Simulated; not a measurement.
# Ti4N3O: properties of a relaxed candidate, part 2 of 2

Aim: for this structure of Ti4N3O, compute bands, density of states and charges, tighten the relaxation and compute its phonons.

DFT PBE, scalar-relativistic, plane waves, PAW.

### Step 4. Force constants and dispersion

input.yaml

```yaml
crystal:
  lattice:
    - [3.0116816659, 0.0, 0.0]
    - [0.0, 3.0116816659, 0.0]
    - [0.0, 0.0, 8.5310814588]
  atoms:
    - { symbol: Ti, position: [0.0, 0.0, 0.0] }
    - { symbol: Ti, position: [0.5, 0.5, 0.2599321101] }
    - { symbol: Ti, position: [0.0, 0.0, 0.5] }
    - { symbol: Ti, position: [0.5, 0.5, 0.7400678899] }
    - { symbol: "N", position: [0.0, 0.0, 0.2483352327] }
    - { symbol: "N", position: [0.5, 0.5, 0.5] }
    - { symbol: "N", position: [0.0, 0.0, 0.7516647673] }
    - { symbol: O, position: [0.5, 0.5, 0.0] }
basis:
  ecutwfc: 420
kpoints:
  mp_grid: { grid: [12, 12, 6] }
hamiltonian:
  xc: pbe
scf:
  occupations: { method: fermi_dirac, width: 0.15 }
output:
  eigenvalues: true
phonons:
  method: dfpt
  eigenvectors: true
  qmesh: [2, 2, 1]
  temperatures: { t_max: 1000, t_step: 100 }
  qpath:
    path:
      - [[0.0, 0.0, 0.0], [0.0, 0.5, 0.0], [0.5, 0.5, 0.0], [0.0, 0.0, 0.0], [0.0, 0.0, 0.5], [0.0, 0.5, 0.5], [0.5, 0.5, 0.5], [0.0, 0.0, 0.5]]
      - [[0.0, 0.5, 0.0], [0.0, 0.5, 0.5]]
      - [[0.5, 0.5, 0.0], [0.5, 0.5, 0.5]]
    npoints: 8
```

Started as:

```
dft run input.yaml --threads 1 --pin off --max-ram 2560MiB --backend cpu --events-out ev --progress --plain --runs-dir out
```

What it wrote:

```text
Warning: RAYON_NUM_THREADS=1 ignored (pool sized by the plan → 1); use --threads N
band count auto-derived: 44 (N_el = 69.0; filled up to band 35; 43 by the electrons, moments and atoms)
Engine: dft, x86_64-unknown-linux-gnu
Pseudopotentials: kind: paw
Pseudopotential: Ti, paw, valence charge 12, recommended cutoff 420 eV (normal), Ti.paw
Pseudopotential: N, paw, valence charge 5, recommended cutoff 420 eV (normal), N.paw
Pseudopotential: O, paw, valence charge 6, recommended cutoff 420 eV (normal), O.paw
Functional definition: PBE
  parameter kappa = 0.804
  parameter beta = 0.06672455060314922
  exchange = pbe_x(kappa = kappa, mu = beta*pi^2/3)
  correlation = pbe_c(beta = beta)
Crystal: 8 atoms, lattice volume = 77.379 Å³
Basis set: ecut = 420 eV, 1477 PW (Γ), exchange–correlation on 48×48×120 points (8 copies of the dense FFT grid, shifted against one another)
Bands: 44, of which v1, the nominal top of the filled ones, is band 35 counted from 1 (34 counted from 0)
Symmetry: 16 space group operations
k-points: 112 of 864
Non-local potential: Ti, projectors of the file, l = 0: 3, l = 1: 2, l = 2: 3, l = 3: 1
Non-local potential: N, projectors of the file, l = 0: 2, l = 1: 2, l = 2: 1
Non-local potential: O, projectors of the file, l = 0: 2, l = 1: 2, l = 2: 1
PAW form: soft (Blöchl's): semilocal exchange-correlation on the pseudo side does not see the compensation charge
PAW one-centre angular grid: Ti, 590 points (default); XC on 64 Gauss nodes
PAW one-centre angular grid: N, 110 points (default); XC on 64 Gauss nodes
PAW one-centre angular grid: O, 110 points (default); XC on 64 Gauss nodes
Initial density: superposition of atomic densities (neutral atoms: chi_scale 0, normalization atom), corrected by the library's trained network
Initial wavefunctions: pseudopotential atomic-orbital guess
Functional: x = pbe(κ = 0.804, μ = 0.2195149727645171), c = pbe(β = 0.06672455060314922)
SCF iter   1: F=—  HF=-11730.835742 eV  |F-HF|=—  |Δ(HF+E_count)|=         —  Δρ=5.24e-3  dr2=6.48e-2  ethr=1.77e-3  ⟨swp⟩=5.8  Hψ=40892  notcnv=0
automatic band count: the SCF goes on with 53 bands, as 44 were too few: they end inside the smearing window of the response
preconditioner: auto → Kerker (q_TF=auto, 2.677 Å⁻¹)  [metal: Δε(μ)=0.009 eV  Ē_g=10.147 eV  σ=0.150 eV  W_gap=0.02  n_scr=26 (ndim 8)  ℏωp=25.7 eV  f_vac=0.000  D(μ)=4.09/eV (n_scr^D=48)]
SCF iter   2: F=—  HF=-11730.833076 eV  |F-HF|=—  |Δ(HF+E_count)|=   2.67e-3  Δρ=2.75e-3  dr2=2.20e-2  ethr=9.40e-5  ⟨swp⟩=1.0  Hψ=6832  notcnv=0
SCF iter   3: F=—  HF=-11730.832136 eV  |F-HF|=—  |Δ(HF+E_count)|=   9.41e-4  Δρ=3.89e-4  dr2=5.10e-4  ethr=3.19e-5  ⟨swp⟩=1.0  Hψ=5914  notcnv=0
SCF iter   4: F=—  HF=-11730.832107 eV  |F-HF|=—  |Δ(HF+E_count)|=   2.84e-5  Δρ=1.25e-4  dr2=1.55e-5  ethr=7.39e-7  ⟨swp⟩=1.0  Hψ=5916  notcnv=0
SCF iter   5: F=—  HF=-11730.832100 eV  |F-HF|=—  |Δ(HF+E_count)|=   6.75e-6  Δρ=2.73e-5  dr2=2.06e-6  ethr=2.24e-8  ⟨swp⟩=2.0  Hψ=6613  notcnv=0
SCF iter   6: F=—  HF=-11730.832100 eV  |F-HF|=—  |Δ(HF+E_count)|=   6.55e-7  Δρ=8.97e-6  dr2=2.45e-7  ethr=2.99e-9  ⟨swp⟩=1.9  Hψ=6258  notcnv=0
SCF iter   7: F=—  HF=-11730.832100 eV  |F-HF|=—  |Δ(HF+E_count)|=   2.36e-8  Δρ=3.27e-6  dr2=1.40e-8  ethr=3.54e-10  ⟨swp⟩=1.3  Hψ=5959  notcnv=0
SCF iter   8: F=—  HF=-11730.832100 eV  |F-HF|=—  |Δ(HF+E_count)|=   2.00e-9  Δρ=9.24e-7  dr2=9.85e-10  ethr=2.03e-11  ⟨swp⟩=2.4  Hψ=8324  notcnv=0
SCF iter   9: F=—  HF=-11730.832100 eV  |F-HF|=—  |Δ(HF+E_count)|=  1.91e-10  Δρ=2.49e-7  dr2=1.95e-10  ethr=1.43e-12  ⟨swp⟩=2.0  Hψ=8933  notcnv=0
SCF iter  10: F=-11730.832100 eV  HF=-11730.832100 eV  |F-HF|=5.46e-12  |Δ(HF+E_count)|=  1.64e-11  Δρ=6.92e-8  dr2=8.79e-12  ethr=1.00e-12  ⟨swp⟩=5.0  Hψ=22251  notcnv=0
SCF 1 converged in 10 iterations: F = -11730.832100 eV  dr2 = 8.79e-12
phonons: the bands overlap, so this run is a metal and interpolates without the dipole-dipole term. If the crystal is really an insulator or semiconductor, its LO-TO splitting is missing
NSCF: frozen V_eff on 112 k-points
NSCF: frozen V_eff on 196 k-points
DFPT response loops at q = (0, 0, 0) (fractional): preconditioner auto → Kerker (q_TF=auto, 2.677 Å⁻¹) (partly filled bands, converged f_vac=0.000); β = 1.00, the filter's whole step (`scf.mixing.beta` (0.50) is not read by the response loops under this deck's `scf.mixing.preconditioner`; to damp them name `kerker` or `kerker_dos`, under which they read `scf.mixing.beta`, and type it under 1.00, their step now; both keys bind the ground state too); Broyden in place of MSR1
the response loops of the zone centre start from zero, take more passes and end by a threshold: the memory limit or budget leaves too little room for the subspace of the ground state's own states beside the solves, or none could be made (phonons.method)
NSCF: frozen V_eff on 392 k-points
DFPT response loops at q = (0, -0.5, 0) (fractional): mixed as the last ones told, above
phonons.qmesh, q = [0.0000, -0.5000, 0.0000]: its response loops start from zero, take more passes and end by a threshold: the memory limit or budget leaves too little room for the subspace of the ground state's own states beside the solves, or none could be made (phonons.method)
```

It took 64 min on 1 thread of Intel Xeon at 2.70GHz, shared host.

Time ran out before the run ended; nothing from it is used below.

### Step 5. Zone-centre modes

input.yaml: that of step 4 with these lines changed.

```diff
@@ -27,9 +27 @@
   eigenvectors: true
-  qmesh: [2, 2, 1]
-  temperatures: { t_max: 1000, t_step: 100 }
-  qpath:
-    path:
-      - [[0.0, 0.0, 0.0], [0.0, 0.5, 0.0], [0.5, 0.5, 0.0], [0.0, 0.0, 0.0], [0.0, 0.0, 0.5], [0.0, 0.5, 0.5], [0.5, 0.5, 0.5], [0.0, 0.0, 0.5]]
-      - [[0.0, 0.5, 0.0], [0.0, 0.5, 0.5]]
-      - [[0.5, 0.5, 0.0], [0.5, 0.5, 0.5]]
-    npoints: 8
```

Started as:

```
dft run input.yaml --threads 1 --pin off --max-ram 2560MiB --backend cpu --events-out ev --progress --plain --runs-dir out
```

What it wrote:

```text
Warning: RAYON_NUM_THREADS=1 ignored (pool sized by the plan → 1); use --threads N
band count auto-derived: 44 (N_el = 69.0; filled up to band 35; 43 by the electrons, moments and atoms)
zone centre: on kpoints.mp_grid the ground state, and the responses unless they are solved on pairs of k-points, stand on 196 of the mesh's 864 k-points, reduced under 4 symmetry operations, with k and −k counted as one. Each operation leaves every solved displacement unchanged or reverses it
[... 10 set-up lines as earlier in the session ...]
Crystal: 8 atoms, lattice volume = 77.379 Å³
Basis set: ecut = 420 eV, 1477 PW (Γ), exchange–correlation on 48×48×120 points (8 copies of the dense FFT grid, shifted against one another)
Bands: 44, of which v1, the nominal top of the filled ones, is band 35 counted from 1 (34 counted from 0)
[... 1 set-up line as earlier in the session ...]
k-points: 196 of 864 (irreducible under 4 space group operations, time reversal used)
[... 10 set-up lines as earlier in the session ...]
SCF iter   1: F=—  HF=-11730.835711 eV  |F-HF|=—  |Δ(HF+E_count)|=         —  Δρ=5.24e-3  dr2=6.49e-2  ethr=1.77e-3  ⟨swp⟩=5.7  Hψ=71546  notcnv=0
automatic band count: the SCF goes on with 53 bands, as 44 were too few: they end inside the smearing window of the response
preconditioner: auto → Kerker (q_TF=auto, 2.677 Å⁻¹)  [metal: Δε(μ)=0.009 eV  Ē_g=10.147 eV  σ=0.150 eV  W_gap=0.02  n_scr=26 (ndim 8)  ℏωp=25.7 eV  f_vac=0.000  D(μ)=4.09/eV (n_scr^D=48)]
SCF iter   2: F=—  HF=-11730.833075 eV  |F-HF|=—  |Δ(HF+E_count)|=   2.64e-3  Δρ=2.75e-3  dr2=2.20e-2  ethr=9.40e-5  ⟨swp⟩=1.0  Hψ=11956  notcnv=0
SCF iter   3: F=—  HF=-11730.832133 eV  |F-HF|=—  |Δ(HF+E_count)|=   9.42e-4  Δρ=3.90e-4  dr2=5.13e-4  ethr=3.19e-5  ⟨swp⟩=1.0  Hψ=10344  notcnv=0
SCF iter   4: F=—  HF=-11730.832104 eV  |F-HF|=—  |Δ(HF+E_count)|=   2.89e-5  Δρ=1.25e-4  dr2=1.54e-5  ethr=7.44e-7  ⟨swp⟩=1.0  Hψ=10348  notcnv=0
SCF iter   5: F=—  HF=-11730.832098 eV  |F-HF|=—  |Δ(HF+E_count)|=   5.55e-6  Δρ=2.70e-5  dr2=2.06e-6  ethr=2.23e-8  ⟨swp⟩=2.0  Hψ=11626  notcnv=0
SCF iter   6: F=—  HF=-11730.832100 eV  |F-HF|=—  |Δ(HF+E_count)|=   1.26e-6  Δρ=8.90e-6  dr2=2.38e-7  ethr=2.98e-9  ⟨swp⟩=1.9  Hψ=10934  notcnv=0
SCF iter   7: F=—  HF=-11730.832100 eV  |F-HF|=—  |Δ(HF+E_count)|=   2.28e-8  Δρ=3.24e-6  dr2=1.38e-8  ethr=3.44e-10  ⟨swp⟩=1.2  Hψ=10398  notcnv=0
SCF iter   8: F=—  HF=-11730.832100 eV  |F-HF|=—  |Δ(HF+E_count)|=   2.00e-9  Δρ=8.93e-7  dr2=9.44e-10  ethr=2.00e-11  ⟨swp⟩=2.3  Hψ=14089  notcnv=0
SCF iter   9: F=—  HF=-11730.832100 eV  |F-HF|=—  |Δ(HF+E_count)|=  1.76e-10  Δρ=2.44e-7  dr2=1.90e-10  ethr=1.37e-12  ⟨swp⟩=2.0  Hψ=15439  notcnv=0
SCF iter  10: F=-11730.832100 eV  HF=-11730.832100 eV  |F-HF|=5.46e-12  |Δ(HF+E_count)|=  1.64e-11  Δρ=6.78e-8  dr2=7.84e-12  ethr=1.00e-12  ⟨swp⟩=5.1  Hψ=38851  notcnv=0
SCF 1 converged in 10 iterations: F = -11730.832100 eV  dr2 = 7.84e-12
DFPT response loops at Γ: preconditioner auto → Kerker (q_TF=auto, 2.677 Å⁻¹) (partly filled bands, converged f_vac=0.000); β = 1.00, the filter's whole step (`scf.mixing.beta` (0.50) is not read by the response loops under this deck's `scf.mixing.preconditioner`; to damp them name `kerker` or `kerker_dos`, under which they read `scf.mixing.beta`, and type it under 1.00, their step now; both keys bind the ground state too); Broyden in place of MSR1
the response loops of the zone centre start from zero, take more passes and end by a threshold: the memory limit or budget leaves too little room for the subspace of the ground state's own states beside the solves, or none could be made (phonons.method)
```

It took 21 min on 1 thread of Intel Xeon at 2.70GHz, shared host.

It was stopped at the time limit.

### Step 6. What came out

This closing draws on all 2 parts.

```
                 quantity                                           value
                      gap                                    none (metal)
states at the Fermi level                            4.09 per eV per cell
            Bader charges  Ti +1.67 to +1.71, N -1.79 to -1.77, O -1.45 e
```

In words: Bands cross the Fermi level: a metal at this level of theory. Of the projected weight within 0.25 eV of the Fermi level, the largest part is Ti 3d (87 %). Bader charges reach 1.8 e, so charge transfer in this metal is strong. Spin polarisation is off in the runs that give these values; a magnetic solution could lie lower.
